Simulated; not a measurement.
# ReCl6: a trial structure relaxed, part 2 of 2

Where does ReCl6 go from the start given, CaB6 type (Pm-3m, No. 221)?

DFT PBE, scalar-relativistic, plane waves, PAW. The steps go on from the part before.

## (4) Full relaxation (candidate A)

Input file input.yaml:

```yaml
crystal:
  lattice:
    - [7.2522578061, 0.0, 0.0]
    - [0.0, 7.2522578061, 0.0]
    - [0.0, 0.0, 7.2522578061]
  atoms:
    - { symbol: Re, position: [0.0, 0.0, 0.0], spin: 5.85 }
    - { symbol: Cl, position: [0.5, 0.5, 0.1417989408] }
    - { symbol: Cl, position: [0.5, 0.5, 0.8582010592] }
    - { symbol: Cl, position: [0.1417989408, 0.5, 0.5] }
    - { symbol: Cl, position: [0.8582010592, 0.5, 0.5] }
    - { symbol: Cl, position: [0.5, 0.1417989408, 0.5] }
    - { symbol: Cl, position: [0.5, 0.8582010592, 0.5] }
basis:
  ecutwfc: 420
kpoints:
  mp_grid: { grid: [6, 6, 6] }
hamiltonian:
  xc: pbe
scf:
  occupations: { method: gaussian, width: 0.1 }
output:
  forces: true
  stress: true
  eigenvalues: true
  populations: true
magnetization:
  spin_polarized: true
relax:
  adjacent_minimum: "off"
  f_tol: 0.01
  max_steps: 80
  cell: { stress_tol: 0.05 }
```

On the command line:

```bash
dft run input.yaml --threads 1 --pin off --max-ram 2560MiB --backend cpu --events-out ev --progress --plain --runs-dir out
```

The log of the run (excerpt; [...] marks lines left out):

```text
Warning: where an SCF of this run starts from atoms to list the orders of its open shells, Re (site 0, from 0) starts with 5.00 μB on its 5d shell, in the place of the 5.85 μB that the deck gives it: its open shells can hold no more by Hund's first rule. To start from spheres of the given [...]
Warning: RAYON_NUM_THREADS=1 ignored (pool sized by the plan → 1); use --threads N
[...]
Pseudopotentials: kind: paw
Pseudopotential: Re, paw, valence charge 15, recommended cutoff 420 eV (normal), Re.paw
Pseudopotential: Cl, paw, valence charge 7, recommended cutoff 420 eV (normal), Cl.paw
Functional definition: PBE
[...]
Crystal: 7 atoms, lattice volume = 381.434 Å³
Basis set: ecut = 420 eV, 7441 PW (Γ), exchange–correlation on 100×100×100 points (8 copies of the dense FFT grid, shifted against one another)
Bands: 39, of which v1, the nominal top of the filled ones, is band 29 counted from 1 (28 counted from 0)
Symmetry: 48 space group operations
Space group: Pm-3m (ITA 221), of the structure as read, at distance tolerance 7.3e-5 Å
[...]
  F+E_penalty+E_count = -17337.08276492 eV   max|allowed force component| = 8.753e-3 eV/Å   (the final SCF, on the basis selected at the relaxed cell)
  cell:  # Å, volume = 381.8664 Å³
    - [7.254995824205959, -4.012354050806741e-36, -1.2037062152420224e-35]
    - [-4.012354050806741e-36, 7.254995824205959, 0.0]
    - [2.0061770254033705e-35, 0.0, 7.254995824205959]
  atoms:
    - { symbol: Re, position: [2.135693859511018e-21, -6.407081578533043e-21, -2.135693859511018e-21] }
    - { symbol: Cl, position: [0.5, 0.5, 0.1416783008598677] }
    - { symbol: Cl, position: [0.5, 0.5, 0.8583216991401322] }
    - { symbol: Cl, position: [0.1416783008598677, 0.5, 0.5] }
    - { symbol: Cl, position: [0.8583216991401322, 0.5, 0.5] }
    - { symbol: Cl, position: [0.5, 0.1416783008598677, 0.5] }
    - { symbol: Cl, position: [0.5, 0.8583216991401322, 0.5] }
--- Löwdin populations: 7 sites ---
  site symbol       q [e]    m [muB]
     0     Re     14.6252     5.3526
     1     Cl      7.0188     0.0004
     2     Cl      7.0188     0.0004
     3     Cl      7.0188     0.0004
     4     Cl      7.0188     0.0004
     5     Cl      7.0188     0.0004
     6     Cl      7.0188     0.0004
  spilling = 0.004597 (of n_electrons = 57.000000)
```

Wall time 2.1 min (1 thread of Arm Neoverse V1, shared host); peak memory 0.82 GiB.

Step by step:

```
step  energy from step 1 (eV/cell)  largest force component (eV/Å)  pressure (GPa)  volume (Å³)
   1                        0.0000                          0.0179            0.00       381.43
   2                       -0.0001                          0.0088            0.01       381.87
   3                       -0.0001                          0.0088            0.01       381.87
```

Step 1 is the start. Step 3 repeats the geometry before it on a plane-wave basis chosen anew for that cell, so its energy need not be comparable with the rows above.

|  | before | after | change |
| --- | --- | --- | --- |
| a (Å) | 7.252 | 7.255 | 0.0 % |
| b (Å) | 7.252 | 7.255 | 0.0 % |
| c (Å) | 7.252 | 7.255 | 0.0 % |
| volume (Å³/atom) | 54.49 | 54.55 | +0.1 % |
| shortest distance (Å) | 2.057 | 2.056 | 0.0 % |
| space group (0.01 Å) | Pm-3m | Pm-3m | same |

The run keeps the 48 symmetry operations of the start, so it could not have lowered the symmetry.

Site by site:

```tsv
atom	moment in the atom's sphere (μB)	Löwdin electrons
Re1	5.31	14.63
Cl2	0.00	7.02
Cl3	0.00	7.02
Cl4	0.00	7.02
Cl5	0.00	7.02
Cl6	0.00	7.02
Cl7	0.00	7.02
```

The Löwdin counts miss 0.26 of the 57 electrons, which the atomic orbitals do not span, so they are no charges.

## (5) Changing settings: basis.precision f64, xc revpbe, dispersion d3bj, eigensolver.kind davidson, ecutwfc left out

input.yaml: that of step 4 with these lines changed.

```diff
@@ -14,3 +14,3 @@
 basis:
-  ecutwfc: 420
+  precision: f64
 kpoints:
@@ -18,10 +18,11 @@
 hamiltonian:
-  xc: pbe
+  xc: revpbe
+  dispersion: d3bj
 scf:
   occupations: { method: gaussian, width: 0.1 }
+  eigensolver: { kind: davidson }
 output:
   forces: true
+  eigenvalues: true
   stress: true
-  eigenvalues: true
-  populations: true
 magnetization:
```

On the command line:

```bash
dft run input.yaml --threads 1 --pin off --max-ram 2560MiB --backend cpu --events-out ev --progress --plain --runs-dir out
```

The log of the run:

```text
Warning: where an SCF of this run starts from atoms to list the orders of its open shells, Re (site 0, from 0) starts with 5.00 μB on its 5d shell, in the place of the 5.85 μB that the deck gives it: its open shells can hold no more by Hund's first rule. To start from spheres of the given moment, type scf.initial_density.shell_occupations: []
Warning: RAYON_NUM_THREADS=1 ignored (pool sized by the plan → 1); use --threads N
[... 4 set-up lines as earlier in the session ...]
Functional definition: revPBE
  parameter kappa = 1.245
[... 3 set-up lines as earlier in the session ...]
Crystal: 7 atoms, lattice volume = 381.434 Å³
Basis set: ecut = 420 eV, 7441 PW (Γ), exchange–correlation on 100×100×100 points (8 copies of the dense FFT grid, shifted against one another)
Bands: 39, of which v1, the nominal top of the filled ones, is band 29 counted from 1 (28 counted from 0)
[... 2 set-up lines as earlier in the session ...]
Magnetic group: BNS 221.92 (UNI 1594), of the structure as read, at distance tolerance 7.3e-5 Å
k-points: 20 of 216
[... 3 set-up lines as earlier in the session ...]
PAW frozen core: Re, regenerated for the run's functional, and the local potential with it (the file was generated under x = pbe(κ = 0.804, μ = 0.2195149727645171), c = pbe(β = 0.06672455060314922))
PAW frozen core: Cl, regenerated for the run's functional, and the local potential with it (the file was generated under x = pbe(κ = 0.804, μ = 0.2195149727645171), c = pbe(β = 0.06672455060314922))
[... 2 set-up lines as earlier in the session ...]
Starting moments: Σ|m| = 5.85 μB on 1 of 7 sites
[... 1 set-up line as earlier in the session ...]
Functional: x = revpbe(κ = 1.245, μ = 0.2195149727645171), c = pbe(β = 0.06672455060314922)
iter 1 solved again at ethr=4.35e-2 eV; its pass at ethr=1.00e-1 eV (dr2=2.48e1 eV) is discarded
SCF iter   1: F=—  HF=-17368.252888 eV  |F-HF|=—  |Δ(HF+E_count)|=         —  Δρ=2.85e-2 (↑2.34e-2 ↓2.85e-2)  dr2=2.51e1  dr2_m=6.69e-2  M=4.033 μB ∫|m|=4.068 μB  β_m=0.30  ethr=4.35e-2  ⟨swp⟩=2.6  Hψ=7798  notcnv=0
Mixer restart at iter 1: flushing history
preconditioner: auto → none  [metal: Δε(μ)=0.018 eV  Ē_g=8.252 eV  σ=0.100 eV  W_gap=0.10  n_scr=56 (ndim 8)  ℏωp=13.3 eV  f_vac=0.340  D(μ)=28.39/eV (n_scr^D=304)  sad-step TF]
SCF iter   2: F=—  HF=-17366.635174 eV  |F-HF|=—  |Δ(HF+E_count)|=    1.62e0  Δρ=1.61e-2 (↑1.61e-2 ↓1.52e-2)  dr2=8.29e0  dr2_m=1.18e-2  M=4.612 μB ∫|m|=4.634 μB  β_m=0.47  ethr=4.35e-2  ⟨swp⟩=2.0  Hψ=3120  notcnv=0
iter 3 solved again at ethr=1.15e-3 eV; its pass at ethr=1.45e-2 eV (dr2=6.55e-1 eV) is discarded
SCF iter   3: F=—  HF=-17364.704758 eV  |F-HF|=—  |Δ(HF+E_count)|=    1.93e0  Δρ=4.54e-3 (↑4.54e-3 ↓3.94e-3)  dr2=6.57e-1  dr2_m=9.91e-3  M=5.018 μB ∫|m|=5.037 μB  β_m=0.61  ethr=1.15e-3  ⟨swp⟩=3.2  Hψ=6567  notcnv=0  defer=24
SCF iter   4: F=—  HF=-17365.076256 eV  |F-HF|=—  |Δ(HF+E_count)|=   3.71e-1  Δρ=8.65e-3 (↑4.70e-3 ↓8.65e-3)  dr2=2.30e0  dr2_m=5.26e-2  M=6.000 μB ∫|m|=6.000 μB  β_m=0.44  ethr=1.15e-3  ⟨swp⟩=4.8  Hψ=3783  notcnv=0  defer=13  recentre
SCF iter   5: F=—  HF=-17364.714254 eV  |F-HF|=—  |Δ(HF+E_count)|=   3.62e-1  Δρ=1.76e-3 (↑1.31e-3 ↓1.76e-3)  dr2=6.73e-3  dr2_m=5.78e-3  M=5.354 μB ∫|m|=5.360 μB  β_m=0.59  ethr=1.15e-3  ⟨swp⟩=3.6  Hψ=3414  notcnv=0  defer=3
SCF iter   6: F=—  HF=-17364.763539 eV  |F-HF|=—  |Δ(HF+E_count)|=         —  Δρ=1.88e-3 (↑7.67e-4 ↓1.88e-3)  dr2=1.02e-1  dr2_m=3.40e-3  M=5.519 μB ∫|m|=5.523 μB  β_m=0.59  ethr=1.18e-5  ⟨swp⟩=3.1  Hψ=3826  notcnv=0  defer=2
Mixer restart at iter 6: flushing history
SCF iter   7: F=—  HF=-17364.858032 eV  |F-HF|=—  |Δ(HF+E_count)|=   9.45e-2  Δρ=3.85e-3 (↑2.28e-3 ↓3.85e-3)  dr2=6.14e-1  dr2_m=7.65e-3  M=5.058 μB ∫|m|=5.085 μB  β_m=0.38  ethr=1.18e-5  ⟨swp⟩=4.1  Hψ=4588  notcnv=0  defer=2  recentre
SCF iter   8: F=—  HF=-17364.758726 eV  |F-HF|=—  |Δ(HF+E_count)|=   9.93e-2  Δρ=2.52e-4 (↑2.52e-4 ↓2.31e-4)  dr2=1.03e-3  dr2_m=7.83e-5  M=5.362 μB ∫|m|=5.370 μB  β_m=0.67  ethr=1.18e-5  ⟨swp⟩=4.0  Hψ=4304  notcnv=0  defer=1
SCF iter   9: F=—  HF=-17364.760783 eV  |F-HF|=—  |Δ(HF+E_count)|=   2.06e-3  Δρ=6.74e-4 (↑3.17e-4 ↓6.74e-4)  dr2=1.55e-2  dr2_m=3.65e-4  M=5.435 μB ∫|m|=5.442 μB  β_m=0.52  ethr=1.80e-6  ⟨swp⟩=3.3  Hψ=3303  notcnv=0  defer=1  recentre
SCF iter  10: F=—  HF=-17364.759779 eV  |F-HF|=—  |Δ(HF+E_count)|=   1.00e-3  Δρ=3.09e-4 (↑1.43e-4 ↓3.09e-4)  dr2=3.25e-3  dr2_m=7.58e-5  M=5.405 μB ∫|m|=5.412 μB  β_m=0.63  ethr=1.80e-6  ⟨swp⟩=2.9  Hψ=2765  notcnv=0  defer=1
SCF iter  11: F=—  HF=-17364.759549 eV  |F-HF|=—  |Δ(HF+E_count)|=   2.30e-4  Δρ=1.17e-4 (↑5.47e-5 ↓1.17e-4)  dr2=4.68e-4  dr2_m=1.10e-5  M=5.389 μB ∫|m|=5.397 μB  β_m=0.75  ethr=1.80e-6  ⟨swp⟩=2.3  Hψ=2741  notcnv=0  defer=1
SCF iter  12: F=—  HF=-17364.759512 eV  |F-HF|=—  |Δ(HF+E_count)|=   3.70e-5  Δρ=2.51e-5 (↑1.38e-5 ↓2.51e-5)  dr2=2.32e-5  dr2_m=4.60e-7  M=5.382 μB ∫|m|=5.390 μB  β_m=0.63  ethr=8.21e-7  ⟨swp⟩=2.0  Hψ=2724  notcnv=0  defer=1
SCF iter  13: F=—  HF=-17364.759487 eV  |F-HF|=—  |Δ(HF+E_count)|=   2.51e-5  Δρ=7.28e-6 (↑4.76e-6 ↓7.28e-6)  dr2=1.50e-6  dr2_m=4.83e-8  M=5.380 μB ∫|m|=5.388 μB  β_m=0.64  ethr=4.07e-8  ⟨swp⟩=3.0  Hψ=3403  notcnv=0  defer=1
SCF iter  14: F=—  HF=-17364.759487 eV  |F-HF|=—  |Δ(HF+E_count)|=   3.52e-7  Δρ=3.99e-6 (↑1.97e-6 ↓3.99e-6)  dr2=5.18e-7  dr2_m=1.25e-8  M=5.380 μB ∫|m|=5.388 μB  β_m=0.82  ethr=2.63e-9  ⟨swp⟩=3.0  Hψ=2763  notcnv=0  defer=1
SCF iter  15: F=-17364.759487 eV  HF=-17364.759487 eV  |F-HF|=5.97e-10  |Δ(HF+E_count)|=   5.80e-8  Δρ=4.99e-7 (↑3.13e-7 ↓4.99e-7)  dr2=7.10e-9  dr2_m=1.90e-10  M=5.380 μB ∫|m|=5.388 μB  ethr=9.08e-10  ⟨swp⟩=3.0  Hψ=2763  notcnv=0  defer=1
the search or the solves at the SCF's close may have found levels that the self-consistency loop had missed (the run counts none). By its estimate they hold under 1e-12 electrons; where the run keeps them, the occupations were computed again with them
SCF 1 converged in 15 iterations: F = -17364.759487 eV  dr2 = 7.10e-9
  Residual-converged pass: ⟨swp⟩=3.0  Hψ=3161  notcnv=0  max |occ|·‖R‖ = 6.5e-6 eV (tolerance 6.7e-6 eV)  dr2=6.66e-9  dr2_m=1.90e-10  dr2_onsite=1.73e-10  max |Δocc| = 1.1e-9
relax step   1: F+E_penalty+E_count = -17364.75948726 eV  Δ(F+E_penalty+E_count) = +0.000e0 eV  max|allowed force component| = 1.096e-1 eV/Å  Δτ_max = 0.0000 Å  P = -0.299 GPa  Ω = 381.434 Å³  (15 SCF iters, dr2 threshold 1.00e-7 eV, accepted)
[... from here on, the SCF cycles and remarks between the steps are left out ...]
relax step   2: F+E_penalty+E_count = -17364.78367838 eV  Δ(F+E_penalty+E_count) = -2.419e-2 eV  max|allowed force component| = 6.838e-2 eV/Å  Δτ_max = 0.0115 Å  P = -0.313 GPa  Ω = 372.200 Å³  energy of the carried Pulay correction = +4.077e-4 eV  (8 SCF iters, dr2 threshold 7.00e-7 eV, accepted)
relax step   3: F+E_penalty+E_count = -17364.85476531 eV  Δ(F+E_penalty+E_count) = -7.109e-2 eV  max|allowed force component| = 3.053e-2 eV/Å  Δτ_max = 0.0609 Å  P = +0.122 GPa  Ω = 319.750 Å³  energy of the carried Pulay correction = +2.928e-3 eV  (10 SCF iters, dr2 threshold 2.92e-7 eV, accepted)
relax step   4: F+E_penalty+E_count = -17364.85541002 eV  Δ(F+E_penalty+E_count) = -6.447e-4 eV  max|allowed force component| = 1.180e-2 eV/Å  Δτ_max = 0.0093 Å  P = -0.036 GPa  Ω = 328.502 Å³  energy of the carried Pulay correction = +2.481e-3 eV  (10 SCF iters, dr2 threshold 5.83e-8 eV, accepted)
relax step   5: F+E_penalty+E_count = -17364.85604451 eV  Δ(F+E_penalty+E_count) = -6.345e-4 eV  max|allowed force component| = 1.292e-2 eV/Å  Δτ_max = 0.0046 Å  P = -0.022 GPa  Ω = 325.725 Å³  energy of the carried Pulay correction = +2.622e-3 eV  (9 SCF iters, dr2 threshold 8.70e-9 eV, accepted)
relax step   6: F+E_penalty+E_count = -17364.85610912 eV  Δ(F+E_penalty+E_count) = -6.461e-5 eV  max|allowed force component| = 2.721e-4 eV/Å  Δτ_max = 0.0002 Å  P = -0.001 GPa  Ω = 325.256 Å³  energy of the carried Pulay correction = +2.646e-3 eV  (8 SCF iters, dr2 threshold 1.04e-8 eV, accepted)
relax step   7: F+E_penalty+E_count = -17364.85365224 eV  Δ(F+E_penalty+E_count) = +2.457e-3 eV  max|allowed force component| = 2.218e-4 eV/Å  Δτ_max = 0.0000 Å  P = -0.003 GPa  Ω = 325.256 Å³  stress off target by 2.95e-3 GPa  SCF on the basis re-selected at this cell (its energy is not comparable with the rows above)  (9 SCF iters)
basis re-selected at this cell: Δ(F+E_penalty+E_count) = +2.457e-3 eV, ΔP = -0.002 GPa vs the last step (what re-selecting the basis moved, of the pressure what is left beyond the Pulay correction that the steps carried, after the strain that the cell walked since its last selection, with what the two solves' SCF thresholds leave and, on support functions, any second-order correction that the steps lacked; it is no measure of the basis error at this ecutwfc). The dense FFT grid was sized anew with the basis: this SCF ran on 48×48×48 points, the steps before it on 50×50×50, so part of this shift can come from that change (see relax.cell in the input reference). This SCF's stress stands 2.95e-3 GPa from its target on what of the cell is left free (relax.cell.stress_tol is 5.00e-2 GPa) and its largest allowed force component is 2.22e-4 eV/Å (relax.f_tol is 1.00e-2 eV/Å): within both
SCF converged after 9 iterations
Magnetization: 5.5166 μB (31.2583 up, 25.7417 down)
Absolute magnetization: 5.5248 μB (∫|ρ↑−ρ↓|, with the PAW one-centre terms)
Spin contamination: 0.0495 ħ² per cell (⟨S²⟩ above its minimum at these occupations)
Per-site moments (μB) at R_I (Å): [(5.425301647604171, 2.0512338161063486), (0.0012282629168190833, 0.8573880497514915), (0.0012282629168190488, 0.8573880497514915), (0.0012282629168189928, 0.8573880497514915), (0.001228262916818983, 0.8573880497514915), (0.0012282629168189512, 0.8573880497514915), (0.0012282629168189462, 0.8573880497514915)]
Free energy (F): -17364.853652 eV
Harris-Foulkes:  -17364.853652 eV  (|F-HF|=1.09e-11)
Internal energy: -17364.819065 eV  (E = F + TS)
E sigma→0 (E₀):  -17364.836358 eV
Entropy (-TS):   -0.034588 eV (-4.941 meV/atom)
Fermi energy:    0.415125 eV
--- Per-component energies (eV) ---
  E_band       = -704.314008
  E_kinetic    = 1488.616604
  E_local      = -4339.012597  (includes V_loc(G=0)·N_el)
  E_nonlocal   = 228.232164
  E_hartree    = 1530.425736
  E_xc         = -1036.582267
  E_vxc        = -1019.273145  (∫ρ·V_xc dr)
  E_paw        = -12638.961155  (= ΣΔE_a)
  E_vpaw       = -123.728991  (= ΣTr[D̂ρ^β])
  E_aug_tail   = 0.000457  (compensation charges beyond the density's cutoff)
  E_ewald      = -2595.678253
  E_disp       = -1.659552  (pairwise vdW)
  E_core_change = -0.200201  (= ΣΔE_core)
  E_smearing   = -0.034588  (= −TS)
  E_closure    = 0.000000  (closes the sum)
  Σ components = -17364.853652   (vs F -17364.853652, Δ=0.00e0)
--- Forces (eV/Å), atoms counted from 1 ---
  atom   1  Re     0.00000000     0.00000000    -0.00000000
  atom   2  Cl     0.00000000    -0.00000000     0.00022177
  atom   3  Cl    -0.00000000     0.00000000    -0.00022177
  atom   4  Cl     0.00022177     0.00000000     0.00000000
  atom   5  Cl    -0.00022177    -0.00000000    -0.00000000
  atom   6  Cl    -0.00000000     0.00022177    -0.00000000
  atom   7  Cl     0.00000000    -0.00022177     0.00000000
  max |Σ_I F_I| component: 1.14e-18 eV/Å
--- Stress (GPa, compression-positive) ---
       -0.002953      -0.000000      -0.000000
        0.000000      -0.002953       0.000000
       -0.000000       0.000000      -0.002953
  P = ⅓ Tr σ = -0.0030 GPa (-0.030 kbar)
--- Band table (eV; the first three rows and the last of 40) ---
  k-point 0 ↑: bands = ["-81.4500", "-43.6249", "-43.6249", "-43.6249", "-17.0366", "-16.8152", "-16.8152", "-13.4164", "-13.4164", "-13.4164", "-6.6349", "-5.1711", "-5.1711", "-3.7992", "-3.7992", "-3.7992", "-3.5593", "-3.5593", "-3.5593", "-2.2920", "-2.2920", "-2.2920", "-2.2914", "-2.2914", "-2.1433", "-2.0334", "-2.0334", "-2.0334", "-0.7112", "-0.7112", "-0.7112", "1.3200", "1.3200", "1.3200", "3.8604", "3.8604", "3.8604", "5.4632", "6.3215"]
[... 3 lines left out ...]
--- Relaxed structure (6 steps of the walk, 6 accepted, 1 SCFs on fresh bases) ---
  F+E_penalty+E_count = -17364.85365224 eV   max|allowed force component| = 2.218e-4 eV/Å   (the final SCF, on the basis selected at the relaxed cell)
  cell:  # Å, volume = 325.2556 Å³
    - [6.877146012678149, -2.6321042573292222e-33, 2.8888949165808538e-33]
    - [-4.686429531342274e-33, 6.877146012678149, 0.0]
    - [2.8888949165808538e-33, 0.0, 6.877146012678149]
  atoms:
    - { symbol: Re, position: [5.1256652628264735e-19, 5.467376280348207e-19, -2.4912320521962703e-34] }
    - { symbol: Cl, position: [0.5, 0.5, 0.1511176642472223] }
    - { symbol: Cl, position: [0.5, 0.5, 0.8488823357527778] }
    - { symbol: Cl, position: [0.1511176642472223, 0.5, 0.5] }
    - { symbol: Cl, position: [0.8488823357527778, 0.5, 0.5] }
    - { symbol: Cl, position: [0.5, 0.1511176642472223, 0.5] }
    - { symbol: Cl, position: [0.5, 0.8488823357527778, 0.5] }
```

It took 5.9 min on 1 thread of Arm Neoverse V1, shared host; peak memory 0.77 GiB.

```tsv
run	ending	energy change	pressure (GPa)	gap (eV)	abs. moment (μB)	force (eV/Å)	cycles	time
step 4	converged	-	0.0	0.00	5.37	0.01	-	2.1 min
variant	converged	not comparable	0.0	0.00	5.52	0.00	-	5.9 min
```

Total energies don't compare across a change of functional; the absolute moment goes from 5.37 to 5.52 μB and the final volume goes from 381.87 to 325.26 Å³. The dispersion term changed too. Cost: 5.9 min against 2.1 min.

## (6) What came out

What follows sums up all 2 parts.

Formation energies count from the elements, computed with the same settings in runs not shown here.

Rows marked E are candidates relaxed earlier by the same steps.

```
candidate                                                           start  space group at the end  atoms  volume (Å³/atom)  energy above the lowest (meV/atom)  gap on the mesh (eV)  formation energy (eV/atom)  largest moment (μB)
       E1  structure listed in a database for this formula (R-3, No. 148)                     R-3      7             30.03                                 0.0                  0.00                      -0.610                 0.58
        A                                      CaB6 type (Pm-3m, No. 221)                   Pm-3m      7             54.55                              1706.3                  0.00                      +1.096                 5.31
```

What this shows: The lowest is E1, in R-3; A follows 1706 meV/atom higher. Other structures, not tried here, may lie lower. With -0.61 eV/atom the lowest lies under the elements, which doesn't yet make it stable against other compounds of them. The runs treat Re without spin-orbit coupling.
